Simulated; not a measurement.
**InP3: a relaxation**

Aim: relax the cell and atoms of InP3.

Program: an electronic-structure code. Level of theory: DFT r2SCAN, scalar-relativistic, plane waves, PAW. These are calculated values, not measurements.

**1. The starting structure**

It takes space group R-3m (No. 166, trigonal). Conventional cell: a = 7.449 Å, b = 7.449 Å, c = 9.885 Å, α = 90.00°, β = 90.00°, γ = 120.00°. In (site symmetry 3m) has 6 P at 2.64 to 2.90 Å as nearest neighbours. P (site symmetry m) has 2 P at 2.20 Å and 2 In at 2.64 to 2.90 Å as nearest neighbours.

As a file:

```cif
data_structure
_symmetry_space_group_name_H-M 'R-3m:H'
_symmetry_Int_Tables_number 166
_cell_length_a 7.4490
_cell_length_b 7.4490
_cell_length_c 9.8850
_cell_angle_alpha 90.000
_cell_angle_beta 90.000
_cell_angle_gamma 120.000
_cell_volume 475.01
loop_
_atom_site_label
_atom_site_type_symbol
_atom_site_symmetry_multiplicity
_atom_site_Wyckoff_symbol
_atom_site_fract_x
_atom_site_fract_y
_atom_site_fract_z
_atom_site_occupancy
In1 In 6 c 0.33333 0.66667 0.94217 1
P1 P 18 h 0.51830 0.48170 0.27800 1
```

The structure comes from the Crystallography Open Database.

**2. Probe: one point at the start**

Input file input.yaml:

```yaml
crystal:
  lattice:
    - [3.7244993001, 2.1503406735, 3.295]
    - [-3.7244993001, 2.1503406735, 3.295]
    - [0.0, -4.300681347, 3.295]
  atoms:
    - { symbol: In, position: [0.2755, 0.2755, 0.2755] }
    - { symbol: In, position: [0.7245, 0.7245, 0.7245] }
    - { symbol: P, position: [0.7963, 0.2414, 0.7963] }
    - { symbol: P, position: [0.7963, 0.7963, 0.2414] }
    - { symbol: P, position: [0.2414, 0.7963, 0.7963] }
    - { symbol: P, position: [0.2037, 0.7586, 0.2037] }
    - { symbol: P, position: [0.7586, 0.2037, 0.2037] }
    - { symbol: P, position: [0.2037, 0.2037, 0.7586] }
basis:
  ecutwfc: 500
kpoints:
  mp_grid: { grid: [3, 3, 3] }
hamiltonian:
  xc: r2scan
scf:
  occupations: { method: gaussian, width: 0.1 }
output:
  forces: true
  stress: true
  eigenvalues: true
```

On the command line:

```console
dft run input.yaml --threads 2 --pin off --max-ram 5120MiB --backend cpu --events-out ev --progress --plain --runs-dir out
```

The program printed (excerpt; [...] marks lines left out):

```text
[...]
SCF converged after 6 iterations
Free energy (F): -15779.824096 eV
[...]
E sigma→0 (E₀):  -15779.822791 eV
Entropy (-TS):   -0.002610 eV (-0.326 meV/atom)
Fermi energy:    8.210269 eV
[...]
--- Forces (eV/Å), atoms counted from 1 ---
  atom   1  In     0.00000000    -0.00000000     0.00770425
  atom   2  In     0.00000000     0.00000000    -0.00770425
  atom   3  P     -0.12671596     0.07315949     0.03953483
  atom   4  P      0.00000000    -0.14631899     0.03953483
  atom   5  P      0.12671596     0.07315949     0.03953483
  atom   6  P      0.12671596    -0.07315949    -0.03953483
  atom   7  P     -0.12671596    -0.07315949    -0.03953483
  atom   8  P      0.00000000     0.14631899    -0.03953483
[...]
--- Stress (GPa, compression-positive) ---
        1.485178       0.000000      -0.000000
        0.000000       1.485178       0.000000
        0.000000       0.000000       0.686254
  P = ⅓ Tr σ = 1.2189 GPa (12.189 kbar)
--- Band table (eV; the first three rows and the last of 6) ---
[...]
```

Run time: 6.2 s. Hardware: 2 threads of Intel Xeon Platinum 8375C at 2.90GHz (Ice Lake), shared host; peak memory 0.74 GiB.

Read-out: pressure 1.2 GPa, largest force 0.15 eV/Å, gap on this mesh 0.24 eV. By this gap the next run takes a mesh of 6×6×6 and a smearing of 0.01 eV.

[end of part 1 of 3]
